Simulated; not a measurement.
# BaTiO3: stress in a strained cell, part 2 of 2

Aim: deform BaTiO3 (equal xx and yy strain of -2 %) and compute stress, forces and field gradients with LAPW, PAW and all-electron datasets made for the crystal.

DFT PBEsol; a database cell (COD). «Crystal datasets» are all-electron PAW datasets made for this crystal. The steps go on from the part before.

### Step 5. Datasets made for this crystal

Input file input.yaml:

```yaml
crystal:
  lattice:
    - [3.919804, 0.0, 0.0]
    - [0.0, 3.919804, 0.0]
    - [0.0, 0.0, 4.018]
  atoms:
    - { symbol: Ba, position: [0.0, 0.0, 0.0] }
    - { symbol: Ti, position: [0.5, 0.5, 0.482] }
    - { symbol: O, position: [0.5, 0.5, 0.016] }
    - { symbol: O, position: [0.5, 0.0, 0.515] }
    - { symbol: O, position: [0.0, 0.5, 0.515] }
kpoints:
  mp_grid: { grid: [7, 7, 7] }
scf:
  occupations: { method: fermi_dirac, width: 0.08 }
hamiltonian:
  xc: pbesol
  pseudopotentials: { kind: all_electron, datasets: crystal }
output:
  forces: true
  stress: true
  eigenvalues: true
  efg: { contact_densities: true }
```

The run is started by

```sh
$ dft run input.yaml --threads 2 --pin off --max-ram 8192MiB --backend cpu --events-out ev --progress --plain --runs-dir out
```

The program printed:

```text
hamiltonian.pseudopotentials.datasets: crystal makes datasets for this crystal and solves the spheres of its atoms anew in each pass: cutoff 600.0 eV, the density's 2400.0 eV; for an error of 0.50 meV an atom under PBE, 2.5 meV for the cell; an energy difference from a run of another recipe may be off by several times the error for the cell, under r2SCAN by more, where some 0.1 meV an atom stays at smaller errors; O in spheres of 0.868 Å, 6 of its electrons in bands; Ti in spheres of 1.000 Å, 12 of its electrons in bands; Ba in spheres of 1.376 Å, 10 of its electrons in bands
Ba: output.efg is read without spin–orbit coupling, which moves field gradients at and beside such atoms by some per cent and up to a factor of two; PAW files take it under magnetization.noncollinear and magnetization.spin_orbit
Engine: dft
Pseudopotentials: kind: all_electron
Pseudopotential: Ba, paw, valence charge 10, recommended cutoff 600 eV (normal), Koelling and Harmon's equation, gaussian nucleus
Pseudopotential: Ti, paw, valence charge 12, recommended cutoff 600 eV (normal), Koelling and Harmon's equation, gaussian nucleus
Pseudopotential: O, paw, valence charge 6, recommended cutoff 600 eV (normal), Koelling and Harmon's equation, gaussian nucleus
Functional definition: PBEsol
  exchange = pbesol_x
  correlation = pbesol_c
Crystal: 5 atoms, lattice volume = 61.736 Å³
Basis set: ecut = 600 eV, 2057 PW (Γ), exchange–correlation on 64×64×72 points (8 copies of the dense FFT grid, shifted against one another)
Bands: 25, of which v1, the nominal top of the filled ones, is band 20 counted from 1 (19 counted from 0)
Symmetry: 8 space group operations
Space group: P4mm (ITA 99), of the structure as read, at distance tolerance 4.0e-5 Å
k-points: 40 of 343 (time reversal used)
Non-local potential: Ba, projectors of the file, l = 0: 2, l = 1: 2, l = 2: 2, l = 3: 2
Non-local potential: Ti, projectors of the file, l = 0: 2, l = 1: 2, l = 2: 2
Non-local potential: O, projectors of the file, l = 0: 1, l = 1: 2
PAW form: soft (Blöchl's): semilocal exchange-correlation on the pseudo side does not see the compensation charge
PAW one-centre angular grid: Ba, 194 points (default); XC on its mesh's 1851 points in the sphere
PAW one-centre angular grid: Ti, 590 points (default); XC on its mesh's 1845 points in the sphere
PAW one-centre angular grid: O, 110 points (default); XC on its mesh's 1897 points in the sphere
Initial density: superposition of atomic densities (neutral atoms: chi_scale 0, normalization atom)
Initial wavefunctions: pseudopotential atomic-orbital guess
Functional: x = pbesol(κ = 0.804, μ = 0.12345679012345678), c = pbesol(β = 0.046)
iter 1 solved again at ethr=6.01e-2 eV; its pass at ethr=1.00e-1 eV (dr2=2.41e1 eV) is discarded
SCF iter   1: F=—  HF=-250632.356173 eV  |F-HF|=—  |Δ(HF+E_count)|=         —  Δρ=1.96e-1  dr2=2.40e1  ethr=6.01e-2  ⟨swp⟩=2.5  Hψ=5080  notcnv=0
preconditioner: auto → Resta (q_TF=auto, 2.538 Å⁻¹)  ε∞=3.6  [insulator: Δε(μ)=5.933 eV  Ē_g=18.046 eV  σ=0.080 eV  W_gap=1.00  n_scr=18 (ndim 8)  ℏωp=29.1 eV  f_vac=0.000  D(μ)=0.00/eV (n_scr^D=0)  ε∞_Penn≈3.6]
SCF iter   2: F=—  HF=-250627.282329 eV  |F-HF|=—  |Δ(HF+E_count)|=    5.07e0  Δρ=9.45e-2  dr2=3.32e0  ethr=6.01e-2  ⟨swp⟩=4.6  Hψ=2732  notcnv=0  defer=3
SCF iter   3: F=—  HF=-250626.836783 eV  |F-HF|=—  |Δ(HF+E_count)|=   4.46e-1  Δρ=2.80e-2  dr2=4.24e-1  ethr=8.31e-3  ⟨swp⟩=3.5  Hψ=2392  notcnv=0  defer=11
SCF iter   4: F=—  HF=-250626.852073 eV  |F-HF|=—  |Δ(HF+E_count)|=   1.53e-2  Δρ=2.96e-2  dr2=6.01e-1  ethr=1.06e-3  ⟨swp⟩=4.5  Hψ=2761  notcnv=0  defer=7
SCF iter   5: F=—  HF=-250626.773194 eV  |F-HF|=—  |Δ(HF+E_count)|=   7.89e-2  Δρ=1.18e-2  dr2=1.04e-1  ethr=1.06e-3  ⟨swp⟩=3.1  Hψ=2554  notcnv=0  defer=6
iter 6 solved again at ethr=1.13e-5 eV; its pass at ethr=2.59e-4 eV (dr2=4.51e-3 eV) is discarded
SCF iter   6: F=—  HF=-250626.758091 eV  |F-HF|=—  |Δ(HF+E_count)|=   1.51e-2  Δρ=3.04e-3  dr2=4.51e-3  ethr=1.13e-5  ⟨swp⟩=4.0  Hψ=4311  notcnv=0  defer=7
SCF iter   7: F=—  HF=-250626.758345 eV  |F-HF|=—  |Δ(HF+E_count)|=   2.55e-4  Δρ=3.00e-3  dr2=5.16e-3  ethr=1.13e-5  ⟨swp⟩=3.7  Hψ=2291  notcnv=0  defer=2
SCF iter   8: F=—  HF=-250626.757396 eV  |F-HF|=—  |Δ(HF+E_count)|=   9.50e-4  Δρ=6.61e-4  dr2=2.65e-4  ethr=1.13e-5  ⟨swp⟩=3.0  Hψ=2010  notcnv=0
SCF iter   9: F=—  HF=-250626.757380 eV  |F-HF|=—  |Δ(HF+E_count)|=   1.58e-5  Δρ=1.04e-4  dr2=6.90e-6  ethr=6.64e-7  ⟨swp⟩=3.2  Hψ=2343  notcnv=0
SCF iter  10: F=—  HF=-250626.757363 eV  |F-HF|=—  |Δ(HF+E_count)|=   1.73e-5  Δρ=3.55e-5  dr2=5.47e-7  ethr=1.72e-8  ⟨swp⟩=4.2  Hψ=2754  notcnv=0
SCF iter  11: F=—  HF=-250626.757363 eV  |F-HF|=—  |Δ(HF+E_count)|=   8.38e-8  Δρ=2.37e-5  dr2=4.32e-7  ethr=1.37e-9  ⟨swp⟩=3.2  Hψ=2323  notcnv=0
SCF iter  12: F=-250626.757363 eV  HF=-250626.757363 eV  |F-HF|=3.14e-8  |Δ(HF+E_count)|=   5.79e-8  Δρ=6.97e-6  dr2=3.87e-8  ethr=1.08e-9  ⟨swp⟩=2.0  Hψ=1803  notcnv=0
SCF 1 converged in 12 iterations: F = -250626.757365 eV  dr2 = 3.87e-8
  Residual-converged pass: ⟨swp⟩=4.2  Hψ=3311  notcnv=0  max |occ|·‖R‖ = 6.5e-6 eV (tolerance 6.7e-6 eV)  dr2=3.48e-8  dr2_onsite=8.85e-9  max |Δocc| = 1.0e-9
SCF converged after 12 iterations
Free energy (F): -250626.757365 eV
Harris-Foulkes:  -250626.757365 eV  (|F-HF|=3.14e-8)
Internal energy: -250626.757364 eV  (E = F + TS)
E sigma→0 (E₀):  -250626.757364 eV
Entropy (-TS):   -0.000001 eV (-0.000 meV/atom)
Past the cutoff: the bands carry plane waves up to 1.75 times it, of which those up to 1.5 times it add -0.000093 eV an atom, each by itself; the spheres take 0.000142 eV an atom off the energy for waves past 1.75 times it
By the cutoff:   a pressure is off by up to 0.006 GPa (1.2 times the spheres' own share and the shells' term, over an atom's volume, and 0.004 GPa: a bound that held against runs at twice the plane waves)
Past the cutoffs: a stress includes 0.0016 GPa for waves and charges beyond them, in addition to the slope of what the spheres take
In the spheres:  the bands' charges fall short by 1.3e-6 e at most (sound up to 1e-3)
Fermi energy:    13.784759 eV
--- Per-component energies (eV) ---
  The terms above E_closure are by the made datasets' own strengths, without shells solved beside the bands.
--- Forces (eV/Å), atoms counted from 1 ---
  atom   1  Ba    -0.00000000     0.00000000    -0.10783040
  atom   2  Ti    -0.00000000     0.00000000     0.03709171
  atom   3  O      0.00000000     0.00000000     0.30936701
  atom   4  O      0.00000000     0.00000000    -0.11933604
  atom   5  O      0.00000000     0.00000000    -0.11933604
  max |Σ_I F_I| component: 4.38e-5 eV/Å
--- Stress (GPa, compression-positive) ---
        4.480285       0.000000      -0.000000
        0.000000       4.480285       0.000000
       -0.000000       0.000000       1.753278
  P = ⅓ Tr σ = 3.5713 GPa (35.713 kbar)
--- PAW observables at the nuclei: V_zz in 10²¹ V/m², potentials from the cell's mean, atoms counted from 1 ---
  atom   1  Ba V_zz =    -0.044628   η = 0.0000   by run symmetry: allowed
            electrostatic potential = -9626.430112 V   contact ρ = 2062251.466525 e/Å³
  atom   2  Ti V_zz =    +1.609509   η = 0.0000   by run symmetry: allowed
            electrostatic potential = -2529.300286 V   contact ρ = 56692.345862 e/Å³
  atom   3  O  V_zz =    +1.707254   η = 0.0000   by run symmetry: allowed
            electrostatic potential = -627.348197 V   contact ρ = 2144.490132 e/Å³
  atom   4  O  V_zz =    +1.910974   η = 0.2822   by run symmetry: allowed
            electrostatic potential = -627.405480 V   contact ρ = 2144.262622 e/Å³
  atom   5  O  V_zz =    +1.910974   η = 0.2822   by run symmetry: allowed
            electrostatic potential = -627.405480 V   contact ρ = 2144.262622 e/Å³
--- Band table (eV; the first three rows and the last of 40) ---
  k-point 0: bands = ["-43.2717", "-19.6713", "-19.6417", "-19.6417", "-11.7792", "-4.1101", "-3.4383", "-3.4382", "2.9651", "3.0393", "3.0393", "10.4573", "10.4902", "10.4902", "11.4341", "11.4341", "11.4779", "12.4779", "12.5199", "12.5199", "14.6796", "14.9566"]
  k-point 1: bands = ["-43.2715", "-19.6816", "-19.6413", "-19.6413", "-11.7539", "-4.1458", "-3.4320", "-3.4118", "3.0704", "3.0704", "3.0763", "10.1154", "10.4059", "10.4059", "11.2613", "11.2613", "11.3110", "12.0403", "12.4419", "12.4419", "14.7037", "15.2828"]
  k-point 2: bands = ["-43.2711", "-19.7048", "-19.6403", "-19.6403", "-11.6957", "-4.2829", "-3.4181", "-3.2800", "3.1427", "3.1427", "3.3241", "9.3769", "10.1630", "10.1630", "10.9783", "11.0142", "11.0142", "11.3006", "12.2749", "12.2749", "14.7591", "15.9449"]
  k-point 39: bands = ["-43.2680", "-19.7151", "-19.7029", "-19.7029", "-11.4602", "-3.2829", "-3.1844", "-3.1513", "2.2145", "2.2660", "2.4036", "8.2995", "8.8721", "9.0000", "10.1591", "10.3710", "10.4440", "12.4947", "12.5502", "12.7078", "17.1229", "17.1250"]
```

Wall time 15 s (2 threads of Intel Xeon 6975P-C (Granite Rapids), shared host); peak memory 1.1 GiB.

This run gives: pressure 3.57 GPa; gap on the k mesh 1.96 eV (an odd mesh misses the zone boundary); largest force 0.309 eV/Å; Vzz Ba1 -0.04 (η = 0.00), Ti2 1.61 (η = 0.00), O3 1.71 (η = 0.00), O4 1.91 (η = 0.28) (10²¹ V/m²).

### Step 6. Side by side

Stress (GPa, compression positive):

```tsv
method	xx	yy	zz	yz	xz	xy
LAPW	4.48	4.48	1.75	0.00	0.00	0.00
PAW	4.48	4.48	1.76	0.00	0.00	0.00
crystal datasets	4.48	4.48	1.75	0.00	0.00	0.00
```

Forces (eV/Å):

```tsv
atom	LAPW x	LAPW y	LAPW z	PAW x	PAW y	PAW z	crystal datasets x	crystal datasets y	crystal datasets z
Ba1	0.000	0.000	-0.108	0.000	0.000	-0.108	0.000	0.000	-0.108
Ti2	0.000	0.000	0.037	0.000	0.000	0.043	0.000	0.000	0.037
O3	0.000	0.000	0.310	0.000	0.000	0.305	0.000	0.000	0.309
O4	0.000	0.000	-0.119	0.000	0.000	-0.120	0.000	0.000	-0.119
O5	0.000	0.000	-0.119	0.000	0.000	-0.120	0.000	0.000	-0.119
```

| method | pressure (GPa) | gap on the k mesh (eV) | largest force (eV/Å) | Vzz Ba1 (10²¹ V/m²) | Vzz Ti2 (10²¹ V/m²) | Vzz O3 (10²¹ V/m²) | SCF cycles, all passes |
| --- | --- | --- | --- | --- | --- | --- | --- |
| LAPW | 3.57 | 1.96 | 0.310 | – | – | – | 10 |
| PAW | 3.57 | 1.97 | 0.305 | -0.04 | 1.68 | 1.79 | 6 |
| crystal datasets | 3.57 | 1.96 | 0.309 | -0.04 | 1.61 | 1.71 | 12 |

### Step 7. Summary of results

This closing draws on all 2 parts.

| quantity | value |
| --- | --- |
| pressure | LAPW 3.57, PAW 3.57, crystal datasets 3.57 GPa |
| largest shear or deviatoric stress (LAPW) | 1.82 GPa |

In words: The largest part of the stress beyond the pressure is 1.82 GPa in size, in the zz component; the atoms are carried along and not relaxed. No run of the undeformed cell stands beside it, so the pressure holds what the given cell had before the change. PAW: stress within 0.01 GPa of LAPW, forces within 6 meV/Å. Crystal datasets: stress within 0.01 GPa of LAPW, forces within 1 meV/Å. Spin-orbit coupling is left out, though the cell holds Ba; in elements this heavy it can shift bands and gaps by tenths of an eV.
